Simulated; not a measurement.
# MgRh: stress in a strained cell

MgRh is deformed so: equal xy, yz and zx engineering shear strains of +1 %. What stress and forces result, by LAPW, PAW and all-electron datasets made for the crystal?

Program: an electronic-structure code. Level of theory: DFT LDA, scalar-relativistic. These are calculated values, not measurements.

### Step 1. The starting structure

Symmetry: Pm-3m, No. 221, cubic system. Conventional cell: a = 3.099 Å, b = 3.099 Å, c = 3.099 Å, α = 90.00°, β = 90.00°, γ = 90.00°. Mg (site symmetry m-3m) has 8 Rh at 2.68 Å as nearest neighbours. Rh (site symmetry m-3m) has 8 Mg at 2.68 Å as nearest neighbours.

Structure file:

```xyz
2
Lattice="3.0992 0.0000 0.0000 0.0000 3.0992 0.0000 0.0000 0.0000 3.0992" Properties=species:S:1:pos:R:3 pbc="T T T"
Mg    0.0000    0.0000    0.0000
Rh    1.5496    1.5496    1.5496
```

Atoms are numbered in the order of the input: Mg1, Rh2.

### Step 2. After the deformation

Space group Pm-3m before, R-3m after.

### Step 3. Full-potential LAPW

File input.yaml:

```yaml
crystal:
  lattice:
    - [3.0992, 0.015496, 0.015496]
    - [0.015496, 3.0992, 0.015496]
    - [0.015496, 0.015496, 3.0992]
  atoms:
    - { symbol: Mg, position: [0.0, 0.0, 0.0] }
    - { symbol: Rh, position: [0.5, 0.5, 0.5] }
kpoints:
  mp_grid: { grid: [13, 13, 13] }
  band_path:
    path:
      - [0.0, 0.0, 0.0]
      - [0.5, 0.5, 0.5]
      - [0.5098274679, 0.4901725321, 0.5]
      - [0.5, -0.4901725321, 0.4901725321]
      - [0.5, 0.0, 0.0]
      - [0.0, 0.0, 0.0]
      - [0.4950862661, -0.4950862661, 0.0]
      - [0.5049137339, 0.0, 0.4950862661]
      - [0.5, 0.0, 0.5]
    npoints: 5
scf:
  occupations: { method: fermi_dirac, width: 0.05 }
hamiltonian:
  xc: lda
  pseudopotentials: { kind: all_electron, lapw: { basis_error: 0.00025 } }
output:
  forces: true
  stress: true
  eigenvalues: true
```

Started as:

```bash
> dft run input.yaml --threads 1 --pin off --max-ram 3072MiB --backend cpu --events-out ev --progress --plain --runs-dir out
```

Standard output:

```text
LAPW: plane waves up to 8.383 Å⁻¹, error target 2.5e-4 eV per atom; small_component_spin mean_spin; Mg in spheres of 1.222 Å, 10 of its electrons in bands, Dirac shells []; Rh in spheres of 1.453 Å, 27 of its electrons in bands, Dirac shells []
Engine: dft
Pseudopotentials: kind: all_electron
Pseudopotential: Mg, LAPW, valence charge 10, Koelling and Harmon's equation, gaussian nucleus
Pseudopotential: Rh, LAPW, valence charge 27, Koelling and Harmon's equation, gaussian nucleus
Functional definition: SPW92
  exchange = slater_x
  correlation = pw_c
Crystal: 2 atoms, lattice volume = 29.766 Å³
Basis set: ecut = 267.77495959770783 eV, 299 PW (Γ), exchange–correlation at level 2
Bands: 23, of which v1, the nominal top of the filled ones, is band 19 counted from 1 (18 counted from 0)
Symmetry: 12 space group operations
Space group: R-3m (ITA 166), of the structure as read, at distance tolerance 3.1e-5 Å
k-points: 231 of 2197
Non-local potential: Mg, projectors of the file, none
Non-local potential: Rh, projectors of the file, none
Initial density: superposition of atomic densities (chi_scale 0.1, normalization cell, long waves kept (reshape's long-wave potential 0.00 eV rms))
Initial wavefunctions: plane waves of lowest kinetic energy (no species holds an atomic orbital)
Functional: x = slater, c = lda
iter 1 solved again at ethr=1.48e-4 eV; its pass at ethr=1.00e-1 eV (dr2=5.48e-2 eV) is discarded
SCF iter   1: F=—  HF=-135493.514815 eV  |F-HF|=—  |Δ(HF+E_count)|=         —  Δρ=1.87e-2  dr2=5.52e-2  ethr=1.48e-4  ⟨swp⟩=3.0  Hψ=36413  notcnv=0
preconditioner: auto → none  [metal: Δε(μ)=0.002 eV  Ē_g=8.739 eV  σ=0.050 eV  W_gap=0.01  n_scr=6 (ndim 8)  ℏωp=22.6 eV  f_vac=0.000  D(μ)=1.93/eV (n_scr^D=18)  sad-step TF]
SCF iter   2: F=—  HF=-135493.576357 eV  |F-HF|=—  |Δ(HF+E_count)|=   6.15e-2  Δρ=2.63e-2  dr2=3.64e-1  ethr=1.48e-4  ⟨swp⟩=3.0  Hψ=17268  notcnv=0
SCF iter   3: F=—  HF=-135493.253981 eV  |F-HF|=—  |Δ(HF+E_count)|=   3.22e-1  Δρ=7.84e-3  dr2=2.54e-2  ethr=1.48e-4  ⟨swp⟩=2.3  Hψ=15658  notcnv=0
iter 4 solved again at ethr=5.75e-7 eV; its pass at ethr=6.86e-5 eV (dr2=2.13e-4 eV) is discarded
SCF iter   4: F=—  HF=-135493.239469 eV  |F-HF|=—  |Δ(HF+E_count)|=         —  Δρ=7.59e-4  dr2=2.14e-4  ethr=5.75e-7  ⟨swp⟩=2.0  Hψ=25627  notcnv=0
the basis was enlarged: its passes take 1.4 MiB over the memory plan, 1 of 1 planned eigensolver slots
SCF iter   5: F=—  HF=-135493.239338 eV  |F-HF|=—  |Δ(HF+E_count)|=   1.31e-4  Δρ=2.71e-4  dr2=1.62e-5  ethr=5.75e-7  ⟨swp⟩=2.0  Hψ=14955  notcnv=0
SCF iter   6: F=—  HF=-135493.239334 eV  |F-HF|=—  |Δ(HF+E_count)|=   3.03e-6  Δρ=1.74e-5  dr2=9.95e-8  ethr=4.39e-8  ⟨swp⟩=2.0  Hψ=14955  notcnv=0
SCF iter   7: F=-135493.239334 eV  HF=-135493.239334 eV  |F-HF|=1.28e-9  |Δ(HF+E_count)|=   1.52e-7  Δρ=2.16e-6  dr2=8.22e-10  ethr=2.69e-10  ⟨swp⟩=2.0  Hψ=14959  notcnv=0
SCF 1 converged in 7 iterations: F = -135493.239334 eV  dr2 = 8.22e-10
NSCF: frozen V_eff on 41 k-points
SCF converged after 7 iterations
Free energy (F): -135493.239334 eV
Harris-Foulkes:  -135493.239334 eV  (|F-HF|=1.28e-9)
Internal energy: -135493.228266 eV  (E = F + TS)
E sigma→0 (E₀):  -135493.233800 eV
Entropy (-TS):   -0.011069 eV (-5.534 meV/atom)
Fermi energy:    14.406582 eV
--- Per-component energies (eV) ---
  E_band       = -3258.691844
  E_kinetic    = 140879.825322
  E_xc         = -4081.452606
  E_electrostatic = -272291.600981  (all electrons and nuclei)
  E_smearing   = -0.011069  (= −TS)
  E_closure    = 0.000000  (closes the sum)
  E_atoms      = -135481.955107  (free atoms, spherical and without spin; not in F)
  Σ components = -135493.239334   (vs F -135493.239334, Δ=0.00e0)
  Basis errors (estimates in eV, not in F): energy 6.2e-5 per atom: plane waves 5.5e-5 (2.9e-5 summed), levels above the bands 3.2e-83, relativity 2.3e-9, radial functions 6.5e-6, core shells 2.8e-8; eigenvalues (radial functions only) 7.3e-7; not estimated: angular momenta, meshes, grids; target (lapw.basis_error) 2.5e-4; muffin-tin radii Mg 1.222 Å, Rh 1.453 Å
--- Forces (eV/Å), atoms counted from 1 ---
  atom   1  Mg    -0.00000000     0.00000000    -0.00000000
  atom   2  Rh    -0.00000000     0.00000000    -0.00000000
  max |Σ_I F_I| component: 1.49e-29 eV/Å
--- Stress (GPa, compression-positive) ---
       -6.211841      -0.742764      -0.742764
       -0.742764      -6.211841      -0.742764
       -0.742764      -0.742764      -6.211841
  P = ⅓ Tr σ = -6.2118 GPa (-62.118 kbar)
--- Band table (eV; the first three rows and the last of 231) ---
  k-point 0: bands = ["-281.1184", "-281.1184", "-281.0681", "-281.0681", "-281.0660", "-62.6714", "-58.8556", "-30.6224", "-30.6224", "-30.6147", "-26.2700", "-26.2700", "-26.2682", "7.4130", "11.5097", "11.5097", "14.2224", "14.2224", "14.2677", "22.6521", "22.6521", "22.6694", "25.9324"]
  k-point 1: bands = ["-281.1184", "-281.1184", "-281.0681", "-281.0681", "-281.0660", "-62.6711", "-58.8555", "-30.6263", "-30.6218", "-30.6153", "-26.2714", "-26.2701", "-26.2686", "7.5180", "11.5357", "11.5588", "14.1508", "14.1751", "14.2518", "21.9039", "22.8080", "22.8179", "25.7914"]
  k-point 2: bands = ["-281.1184", "-281.1184", "-281.0681", "-281.0681", "-281.0660", "-62.6701", "-58.8553", "-30.6399", "-30.6202", "-30.6147", "-26.2761", "-26.2703", "-26.2689", "7.8263", "11.6089", "11.6926", "13.9617", "13.9919", "14.2693", "20.4766", "23.2460", "23.2511", "25.4116"]
  k-point 230: bands = ["-281.1184", "-281.1184", "-281.0681", "-281.0681", "-281.0660", "-62.6540", "-58.8510", "-30.6926", "-30.6923", "-30.6881", "-26.2950", "-26.2948", "-26.2932", "11.3203", "11.3512", "11.3793", "15.0357", "15.0420", "18.4999", "18.9667", "19.1404", "21.7835", "23.5191"]
```

Run time: 36 s. Hardware: 1 thread of Intel Xeon Platinum 8488C (Sapphire Rapids), shared host; peak memory 0.75 GiB.

This run gives: pressure -6.21 GPa; no gap.

### Step 4. PAW with frozen cores

File input.yaml:

```yaml
crystal:
  lattice:
    - [3.0992, 0.015496, 0.015496]
    - [0.015496, 3.0992, 0.015496]
    - [0.015496, 0.015496, 3.0992]
  atoms:
    - { symbol: Mg, position: [0.0, 0.0, 0.0] }
    - { symbol: Rh, position: [0.5, 0.5, 0.5] }
kpoints:
  mp_grid: { grid: [13, 13, 13] }
scf:
  occupations: { method: fermi_dirac, width: 0.05 }
hamiltonian:
  xc: lda
  pseudopotentials: { kind: paw }
output:
  forces: true
  stress: true
  eigenvalues: true
  efg: { contact_densities: true }
```

Started as:

```bash
> dft run input.yaml --threads 1 --pin off --max-ram 3072MiB --backend cpu --events-out ev --progress --plain --runs-dir out
```

Standard output:

```text
Rh: output.efg is read without spin–orbit coupling, which moves field gradients at and beside such atoms by some per cent and up to a factor of two; PAW files take it under magnetization.noncollinear and magnetization.spin_orbit
Engine: dft
Pseudopotentials: kind: paw
Pseudopotential: Mg, paw, valence charge 10, recommended cutoff 420 eV (normal)
Pseudopotential: Rh, paw, valence charge 17, recommended cutoff 420 eV (normal)
Functional definition: SPW92
  exchange = slater_x
  correlation = pw_c
Crystal: 2 atoms, lattice volume = 29.766 Å³
Basis set: ecut = 420 eV, 595 PW (Γ)
Bands: 18, of which v1, the nominal top of the filled ones, is band 14 counted from 1 (13 counted from 0)
Symmetry: 12 space group operations
Space group: R-3m (ITA 166), of the structure as read, at distance tolerance 3.1e-5 Å
k-points: 231 of 2197
Non-local potential: Mg, projectors of the file, l = 0: 3, l = 1: 2, l = 2: 1
Non-local potential: Rh, projectors of the file, l = 0: 3, l = 1: 2, l = 2: 2, l = 3: 1
PAW form: soft (Blöchl's): semilocal exchange-correlation on the pseudo side does not see the compensation charge
PAW frozen core: Mg, regenerated for the run's functional, and the local potential with it (the file was generated under x = pbe(κ = 0.804, μ = 0.2195149727645171), c = pbe(β = 0.06672455060314922))
PAW frozen core: Rh, regenerated for the run's functional, and the local potential with it (the file was generated under x = pbe(κ = 0.804, μ = 0.2195149727645171), c = pbe(β = 0.06672455060314922))
PAW one-centre angular grid: Mg, 110 points (default); XC on 64 Gauss nodes
PAW one-centre angular grid: Rh, 590 points (default); XC on 64 Gauss nodes
Initial density: superposition of atomic densities (neutral atoms: chi_scale 0, normalization atom), corrected by the library's trained network
Initial wavefunctions: pseudopotential atomic-orbital guess
Functional: x = slater, c = lda
SCF iter   1: F=—  HF=-8181.059551 eV  |F-HF|=—  |Δ(HF+E_count)|=         —  Δρ=8.80e-3  dr2=1.09e-2  ethr=1.77e-3  ⟨swp⟩=5.3  Hψ=18405  notcnv=0
preconditioner: auto → none  [metal: Δε(μ)=0.033 eV  Ē_g=8.899 eV  σ=0.050 eV  W_gap=0.17  n_scr=6 (ndim 8)  ℏωp=22.6 eV  f_vac=0.000  D(μ)=1.28/eV (n_scr^D=6)  sad-step TF]
SCF iter   2: F=—  HF=-8181.054988 eV  |F-HF|=—  |Δ(HF+E_count)|=   4.56e-3  Δρ=4.19e-3  dr2=2.77e-3  ethr=4.02e-5  ⟨swp⟩=2.0  Hψ=9814  notcnv=0  defer=28
SCF iter   3: F=—  HF=-8181.054139 eV  |F-HF|=—  |Δ(HF+E_count)|=   8.49e-4  Δρ=6.38e-4  dr2=3.61e-5  ethr=1.03e-5  ⟨swp⟩=2.0  Hψ=6684  notcnv=0  defer=28
SCF iter   4: F=—  HF=-8181.054143 eV  |F-HF|=—  |Δ(HF+E_count)|=   4.19e-6  Δρ=1.57e-4  dr2=2.73e-6  ethr=1.34e-7  ⟨swp⟩=2.1  Hψ=7252  notcnv=0  defer=28
iter 5 did not close the SCF: its close was put off for the readings that it lacked (scf_convergence_deferred on its scf_iter line)
SCF iter   5: F=-8181.054144 eV  HF=-8181.054144 eV  |F-HF|=4.05e-8  |Δ(HF+E_count)|=   1.03e-6  Δρ=1.63e-5  dr2=7.20e-8  ethr=1.01e-8  ⟨swp⟩=2.1  Hψ=6038  notcnv=0  defer=28
SCF iter   6: F=-8181.054144 eV  HF=-8181.054144 eV  |F-HF|=2.08e-10  |Δ(HF+E_count)|=   1.12e-9  Δρ=1.19e-6  dr2=2.64e-10  ethr=2.67e-10  ⟨swp⟩=2.6  Hψ=13665  notcnv=0
SCF 1 converged in 6 iterations: F = -8181.054144 eV  dr2 = 2.64e-10
SCF converged after 6 iterations
Free energy (F): -8181.054144 eV
Harris-Foulkes:  -8181.054144 eV  (|F-HF|=2.08e-10)
Internal energy: -8181.043073 eV  (E = F + TS)
E sigma→0 (E₀):  -8181.048609 eV
Entropy (-TS):   -0.011071 eV (-5.536 meV/atom)
Fermi energy:    13.586977 eV
--- Per-component energies (eV) ---
  E_band       = -470.153376
  E_kinetic    = 653.603618
  E_local      = -3259.873687  (includes V_loc(G=0)·N_el)
  E_nonlocal   = 459.642550
  E_hartree    = 1148.518734
  E_xc         = -250.130708
  E_vxc        = -316.554767  (∫ρ·V_xc dr)
  E_paw        = -3736.108314  (= ΣΔE_a)
  E_vpaw       = -304.008674  (= ΣTr[D̂ρ^β])
  E_aug_tail   = 0.000777  (compensation charges beyond the density's cutoff)
  E_ewald      = -3197.469003
  E_core_change = 0.772962  (= ΣΔE_core)
  E_smearing   = -0.011071  (= −TS)
  E_closure    = 0.000000  (closes the sum)
  Σ components = -8181.054144   (vs F -8181.054144, Δ=0.00e0)
--- Forces (eV/Å), atoms counted from 1 ---
  atom   1  Mg     0.00000000    -0.00000000    -0.00000000
  atom   2  Rh     0.00000000    -0.00000000     0.00000000
  max |Σ_I F_I| component: 5.73e-29 eV/Å
--- Stress (GPa, compression-positive) ---
       -6.260444      -0.741367      -0.741367
       -0.741367      -6.260444      -0.741367
       -0.741367      -0.741367      -6.260444
  P = ⅓ Tr σ = -6.2604 GPa (-62.604 kbar)
--- PAW observables at the nuclei: V_zz in 10²¹ V/m², potentials from the cell's mean, atoms counted from 1 ---
  atom   1  Mg V_zz =    +0.050564   η = 0.0000   by run symmetry: allowed
            electrostatic potential = -1109.258202 V   contact ρ = 7717.715661 e/Å³
  atom   2  Rh V_zz =    -0.229194   η = 0.0000   by run symmetry: allowed
            electrostatic potential = -7021.240872 V   contact ρ = 786595.617853 e/Å³
--- Band table (eV; the first three rows and the last of 231) ---
  k-point 0: bands = ["-63.5059", "-59.6812", "-31.4596", "-31.4596", "-31.4517", "-27.1024", "-27.1024", "-27.1007", "6.5922", "10.6925", "10.6925", "13.4027", "13.4027", "13.4481", "21.8335", "21.8335", "21.8511", "25.1003"]
  k-point 1: bands = ["-63.5056", "-59.6811", "-31.4636", "-31.4591", "-31.4524", "-27.1038", "-27.1025", "-27.1011", "6.6974", "10.7184", "10.7415", "13.3312", "13.3556", "13.4321", "21.0841", "21.9892", "21.9993", "24.9605"]
  k-point 2: bands = ["-63.5046", "-59.6810", "-31.4771", "-31.4575", "-31.4517", "-27.1085", "-27.1028", "-27.1014", "7.0061", "10.7915", "10.8752", "13.1423", "13.1725", "13.4496", "19.6560", "22.4266", "22.4319", "24.5835"]
  k-point 230: bands = ["-63.4886", "-59.6767", "-31.5296", "-31.5294", "-31.5249", "-27.1274", "-27.1271", "-27.1256", "10.5027", "10.5336", "10.5616", "14.2149", "14.2213", "17.6805", "18.1470", "18.3208", "20.9604", "22.6932"]
```

Run time: 4.8 s. Hardware: 1 thread of Intel Xeon Platinum 8488C (Sapphire Rapids), shared host; peak memory 0.45 GiB.

Result: pressure -6.26 GPa; no gap; Vzz Mg1 0.05 (η = 0.00), Rh2 -0.23 (η = 0.00) (10²¹ V/m²).

[end of part 1 of 2]
